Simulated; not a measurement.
**C₂H₅AlClF: a short trajectory**

What does C₂H₅AlClF do in its first 60 fs with a Nosé-Hoover thermostat, with the temperature set to 1000 K?

The runs use an electronic-structure code, Gaussian basis; BLYP/6-31G*.

**1. The relaxed structure**

An earlier PBE0-D4 in a triple-zeta def2 set relaxation fixed the geometry.

SMILES `C[CH2][Al]([F])[Cl]`, 10 atoms, charge 0, spin multiplicity 1.

Atoms are counted from 1 here; the program's logs count them from 0.

Bond lengths: C1–C2 1.528 Å, C1–H6 1.093 Å, C1–H7 1.092 Å, C1–H8 1.092 Å, C2–Al3 1.938 Å, C2–H9 1.097 Å, C2–H10 1.097 Å, Al3–F4 1.645 Å, Al3–Cl5 2.090 Å. Angles: C2–C1–H6 111.5°, C2–C1–H7 111.8°, C2–C1–H8 111.7°, H6–C1–H7 107.4°, H6–C1–H8 107.4°, H7–C1–H8 106.8°, C1–C2–Al3 115.9°, C1–C2–H9 110.7°, C1–C2–H10 110.8°, Al3–C2–H9 107.0°, Al3–C2–H10 107.1°, H9–C2–H10 104.6°, C2–Al3–F4 120.9°, C2–Al3–Cl5 122.8°, F4–Al3–Cl5 116.3°.

**2. Dynamics**

Input file in.yaml:

```yaml
crystal:
  periodic: [false, false, false]
  atoms:
    - {symbol: C, position_ang: [-0.547496, 0.774727, 0.923110]}
    - {symbol: C, position_ang: [0.622599, 0.321582, 0.051580]}
    - {symbol: Al, position_ang: [0.266129, -1.164722, -1.140240]}
    - {symbol: F, position_ang: [1.452632, -1.781064, -2.099355]}
    - {symbol: Cl, position_ang: [-1.611112, -2.071472, -1.291668]}
    - {symbol: H, position_ang: [-0.268917, 1.619110, 1.559500]}
    - {symbol: H, position_ang: [-1.403678, 1.087074, 0.320925]}
    - {symbol: H, position_ang: [-0.898465, -0.026256, 1.577774]}
    - {symbol: H, position_ang: [0.987748, 1.149423, -0.569080]}
    - {symbol: H, position_ang: [1.483559, 0.040397, 0.670455]}
basis:
  gaussian: {orbitals: "6-31G*"}
hamiltonian: {xc: {name: BLYP}}
md: {timestep: 2 fs, n_steps: 30, ensemble: nvt_nose_hoover, temperature: 1000, initial_velocities: maxwell_boltzmann, seed: 569}
```

Command:

```
$ dft run in.yaml --threads 4 --pin off --events-out ev --progress --plain --max-ram 10444MiB
```

The program printed:

```text
Functional definition: BLYP
  name "BLYP"
  cite "Becke, Phys. Rev. A 38, 3098 (1988) doi:10.1103/PhysRevA.38.3098"
  cite "Lee, Yang & Parr, Phys. Rev. B 37, 785 (1988) doi:10.1103/PhysRevB.37.785"
  parameter beta = 0.0042
  parameter a = 0.04918
  parameter b = 0.132
  parameter c = 0.2533
  parameter d = 0.349
  exchange = b88_x(beta = beta)
  correlation = lyp_c(a = a, b = b, c = c, d = d)
1113 factors; their error is unknown
mean field evaluation 1: about -23981.8421 eV, gradient 7.2e1 eV
mean field evaluation 2: about -23953.2891 eV, gradient 1.3e2 eV
mean field evaluation 4: about -23993.2722 eV, gradient 1.1e1 eV
mean field evaluation 8: about -23993.5034 eV, gradient 2.1e-1 eV
mean field evaluation 16: about -23993.4458 eV, gradient 2.6e-4 eV
mean field -23993.44582856 eV, -881.7428708577 hartree, gradient 5.8e-5 eV, S^2 0.000000; 0 other end points of the search recorded, 0 dependent functions left out
the calculation of the forces begins
reference -23993.44618062 eV, -881.7428837959 hartree; 28, 28 occupied and 65, 65 virtual orbitals, 1113 factors
md step     0: t =     0.00 fs  T =  1000.0 K  F+E_penalty+E_count = -23993.44582856 eV  E_kin = 1.034080 eV  conserved = -23992.41174856 eV  (27 SCF iters)
these checks for a lower state are left out or cut short: starts, cluster_reference, orbital_swaps, neighbouring_geometries, increment
1113 factors; their error is unknown
mean field -23993.14273455 eV, -881.7317323586 hartree, gradient 8.7e-6 eV, S^2 0.000000; 0 other end points of the search recorded, 0 dependent functions left out
the calculation of the forces begins
reference -23993.14308694 eV, -881.7317453085 hartree; 28, 28 occupied and 65, 65 virtual orbitals, 1113 factors
md step     1: t =     2.00 fs  T =   764.8 K  F+E_penalty+E_count = -23993.14273455 eV  E_kin = 0.790912 eV  conserved = -23992.35184160 eV  (29 SCF iters)
these checks for a lower state are left out or cut short: starts, cluster_reference, orbital_swaps, neighbouring_geometries, increment
1113 factors; their error is unknown
mean field evaluation 32: about -23992.9268 eV, gradient 2.4e-5 eV
mean field -23992.92678139 eV, -881.7237962263 hartree, gradient 2.4e-5 eV, S^2 0.000000; 0 other end points of the search recorded, 0 dependent functions left out
the calculation of the forces begins
reference -23992.92713593 eV, -881.7238092553 hartree; 28, 28 occupied and 65, 65 virtual orbitals, 1113 factors
md step     2: t =     4.00 fs  T =   532.4 K  F+E_penalty+E_count = -23992.92678139 eV  E_kin = 0.550533 eV  conserved = -23992.37640002 eV  (30 SCF iters)
[... from here on, the SCF cycles and remarks between the steps are left out ...]
md step     3: t =     6.00 fs  T =   355.6 K  F+E_penalty+E_count = -23992.71670767 eV  E_kin = 0.367703 eV  conserved = -23992.34941273 eV  (30 SCF iters)
md step     4: t =     8.00 fs  T =   427.8 K  F+E_penalty+E_count = -23992.79324187 eV  E_kin = 0.442369 eV  conserved = -23992.35171991 eV  (31 SCF iters)
md step     5: t =    10.00 fs  T =   712.7 K  F+E_penalty+E_count = -23993.12509908 eV  E_kin = 0.737010 eV  conserved = -23992.38983977 eV  (30 SCF iters)
md step     6: t =    12.00 fs  T =   785.4 K  F+E_penalty+E_count = -23993.19195163 eV  E_kin = 0.812167 eV  conserved = -23992.38290375 eV  (30 SCF iters)
md step     7: t =    14.00 fs  T =   642.3 K  F+E_penalty+E_count = -23993.03333676 eV  E_kin = 0.664234 eV  conserved = -23992.37366662 eV  (31 SCF iters)
md step     8: t =    16.00 fs  T =   484.0 K  F+E_penalty+E_count = -23992.85186952 eV  E_kin = 0.500474 eV  conserved = -23992.35726587 eV  (31 SCF iters)
md step     9: t =    18.00 fs  T =   481.1 K  F+E_penalty+E_count = -23992.84296783 eV  E_kin = 0.497547 eV  conserved = -23992.35261860 eV  (30 SCF iters)
md step    10: t =    20.00 fs  T =   679.9 K  F+E_penalty+E_count = -23993.07370896 eV  E_kin = 0.703031 eV  conserved = -23992.37972546 eV  (31 SCF iters)
md step    11: t =    22.00 fs  T =   734.1 K  F+E_penalty+E_count = -23993.14059744 eV  E_kin = 0.759128 eV  conserved = -23992.39296665 eV  (30 SCF iters)
md step    12: t =    24.00 fs  T =   527.7 K  F+E_penalty+E_count = -23992.89606489 eV  E_kin = 0.545647 eV  conserved = -23992.36425734 eV  (31 SCF iters)
md step    13: t =    26.00 fs  T =   327.4 K  F+E_penalty+E_count = -23992.68249961 eV  E_kin = 0.338553 eV  conserved = -23992.35954040 eV  (31 SCF iters)
md step    14: t =    28.00 fs  T =   275.6 K  F+E_penalty+E_count = -23992.61627189 eV  E_kin = 0.284958 eV  conserved = -23992.34831981 eV  (31 SCF iters)
md step    15: t =    30.00 fs  T =   481.9 K  F+E_penalty+E_count = -23992.84108602 eV  E_kin = 0.498280 eV  conserved = -23992.36183000 eV  (31 SCF iters)
md step    16: t =    32.00 fs  T =   750.2 K  F+E_penalty+E_count = -23993.14403104 eV  E_kin = 0.775793 eV  conserved = -23992.39081318 eV  (31 SCF iters)
md step    17: t =    34.00 fs  T =   754.3 K  F+E_penalty+E_count = -23993.13523539 eV  E_kin = 0.780025 eV  conserved = -23992.38230959 eV  (30 SCF iters)
md step    18: t =    36.00 fs  T =   513.9 K  F+E_penalty+E_count = -23992.86864374 eV  E_kin = 0.531404 eV  conserved = -23992.36831084 eV  (31 SCF iters)
md step    19: t =    38.00 fs  T =   278.1 K  F+E_penalty+E_count = -23992.60256766 eV  E_kin = 0.287552 eV  conserved = -23992.34873314 eV  (31 SCF iters)
md step    20: t =    40.00 fs  T =   277.8 K  F+E_penalty+E_count = -23992.60428596 eV  E_kin = 0.287248 eV  conserved = -23992.35279498 eV  (31 SCF iters)
md step    21: t =    42.00 fs  T =   465.9 K  F+E_penalty+E_count = -23992.81632926 eV  E_kin = 0.481751 eV  conserved = -23992.37330883 eV  (31 SCF iters)
md step    22: t =    44.00 fs  T =   593.4 K  F+E_penalty+E_count = -23992.94992210 eV  E_kin = 0.613659 eV  conserved = -23992.37948518 eV  (30 SCF iters)
md step    23: t =    46.00 fs  T =   519.7 K  F+E_penalty+E_count = -23992.86698582 eV  E_kin = 0.537451 eV  conserved = -23992.37769703 eV  (30 SCF iters)
md step    24: t =    48.00 fs  T =   337.2 K  F+E_penalty+E_count = -23992.64742927 eV  E_kin = 0.348710 eV  conserved = -23992.35087801 eV  (30 SCF iters)
md step    25: t =    50.00 fs  T =   339.6 K  F+E_penalty+E_count = -23992.64578436 eV  E_kin = 0.351154 eV  conserved = -23992.35015472 eV  (31 SCF iters)
md step    26: t =    52.00 fs  T =   550.6 K  F+E_penalty+E_count = -23992.87988041 eV  E_kin = 0.569386 eV  conserved = -23992.37071865 eV  (30 SCF iters)
md step    27: t =    54.00 fs  T =   722.6 K  F+E_penalty+E_count = -23993.05606755 eV  E_kin = 0.747190 eV  conserved = -23992.37609729 eV  (30 SCF iters)
md step    28: t =    56.00 fs  T =   699.2 K  F+E_penalty+E_count = -23993.03681908 eV  E_kin = 0.723036 eV  conserved = -23992.38903453 eV  (30 SCF iters)
md step    29: t =    58.00 fs  T =   429.8 K  F+E_penalty+E_count = -23992.72142701 eV  E_kin = 0.444475 eV  conserved = -23992.35876405 eV  (31 SCF iters)
these checks for a lower state are left out or cut short: starts, cluster_reference, orbital_swaps, neighbouring_geometries, increment
1113 factors; their error is unknown
mean field -23992.49295099 eV, -881.7078532531 hartree, gradient 1.1e-5 eV, S^2 0.000000; 0 other end points of the search recorded, 0 dependent functions left out
the calculation of the forces begins
reference -23992.49330362 eV, -881.7078662118 hartree; 28, 28 occupied and 65, 65 virtual orbitals, 1113 factors
1113 factors; their error is unknown
mean field evaluation 256: about -23992.5143 eV, gradient 3.9e0 eV
mean field -23992.49295099 eV, -881.7078532531 hartree, gradient 3.5e-5 eV, S^2 0.000000; 1 other end points of the search recorded, 0 dependent functions left out
the calculation of the forces begins
reference -23992.49330362 eV, -881.7078662118 hartree; 28, 28 occupied and 65, 65 virtual orbitals, 1113 factors
md step    30: t =    60.00 fs  T =   227.4 K  F+E_penalty+E_count = -23992.49295099 eV  E_kin = 0.235181 eV  conserved = -23992.34356995 eV  (30 SCF iters)
Total energy: -23992.49330362 eV, -881.7078662118 hartree
Atom 0 at    -0.475399     0.683176     1.120794 Å, force    -0.815213    -0.661593    -1.836759 eV/Å
Atom 1 at     0.619155     0.460243    -0.098271 Å, force    -1.366364     0.050522     0.705573 eV/Å
Atom 2 at     0.210536    -1.021644    -1.336214 Å, force     0.563843    -1.045856     0.692567 eV/Å
Atom 3 at     1.551717    -1.906503    -1.883213 Å, force    -0.596869     0.396756    -0.154161 eV/Å
Atom 4 at    -1.650920    -2.120740    -1.281973 Å, force     0.225782     0.307421    -0.225755 eV/Å
Atom 5 at     0.261481     0.909620     1.934345 Å, force    -1.540335    -0.566749     0.364068 eV/Å
Atom 6 at    -1.329195     1.432705     1.051625 Å, force     1.494353     0.214586    -0.345921 eV/Å
Atom 7 at    -1.181513    -0.244068     1.073160 Å, force     1.693169     0.715660     1.278345 eV/Å
Atom 8 at     0.846623     1.317724    -0.742733 Å, force     0.188375     0.524117     0.404351 eV/Å
Atom 9 at     1.505344     0.159487     0.504190 Å, force     0.153258     0.065135    -0.882309 eV/Å
Dipole moment:     0.072677     0.561800     0.085317 e Å
```

Wall time 13 s (4 threads of AMD EPYC 9R45, shared host).

**3. The trajectory**

Every 2 steps, with energies from the start:

```
time (fs)  T (K)  potential (meV)  conserved (meV)  C1–C2 (Å)
      0.0   1000              0.0             0.00      1.528
      4.0    532            519.0            35.35      1.480
      8.0    428            652.6            60.03      1.485
     12.0    785            253.9            28.85      1.540
     16.0    484            594.0            54.48      1.591
     20.0    680            372.1            32.02      1.626
     24.0    528            549.8            47.49      1.624
     28.0    276            829.6            63.43      1.590
     32.0    750            301.8            20.94      1.550
     36.0    514            577.2            43.44      1.509
     40.0    278            841.5            58.95      1.498
     44.0    593            495.9            32.26      1.515
     48.0    337            798.4            60.87      1.550
     52.0    551            565.9            41.03      1.607
     56.0    699            409.0            22.71      1.646
     60.0    227            952.9            68.18      1.653
```

Positions (Å) and forces (eV/Å) at 60.0 fs:

```xyz
10

C    -0.475    0.683    1.121   -0.815   -0.662   -1.837
C     0.619    0.460   -0.098   -1.366    0.051    0.706
Al    0.211   -1.022   -1.336    0.564   -1.046    0.693
F     1.552   -1.907   -1.883   -0.597    0.397   -0.154
Cl   -1.651   -2.121   -1.282    0.226    0.307   -0.226
H     0.261    0.910    1.934   -1.540   -0.567    0.364
H    -1.329    1.433    1.052    1.494    0.215   -0.346
H    -1.182   -0.244    1.073    1.693    0.716    1.278
H     0.847    1.318   -0.743    0.188    0.524    0.404
H     1.505    0.159    0.504    0.153    0.065   -0.882
```

**4. Outcome**

| quantity | value |
| --- | --- |
| length | 30 steps of 2.0 fs |
| temperature, first and last frame | 1000, 227 K |
| temperature, second half | mean 496 K, from 227 to 754 K |
| swing of the potential | 953 meV |
| largest change of the conserved energy | 68.18 meV |
| range of C1–C2 | 1.473 to 1.653 Å |

What this shows: The temperature starts at 1000 K and ranges from 227 to 1000 K; in so small a system it swings widely. The conserved energy moves by 68.18 meV, 7.2 % of the potential's swing. C1–C2 swings most, by 0.18 Å; no bond breaks. A run of 60 fs gives no averages.
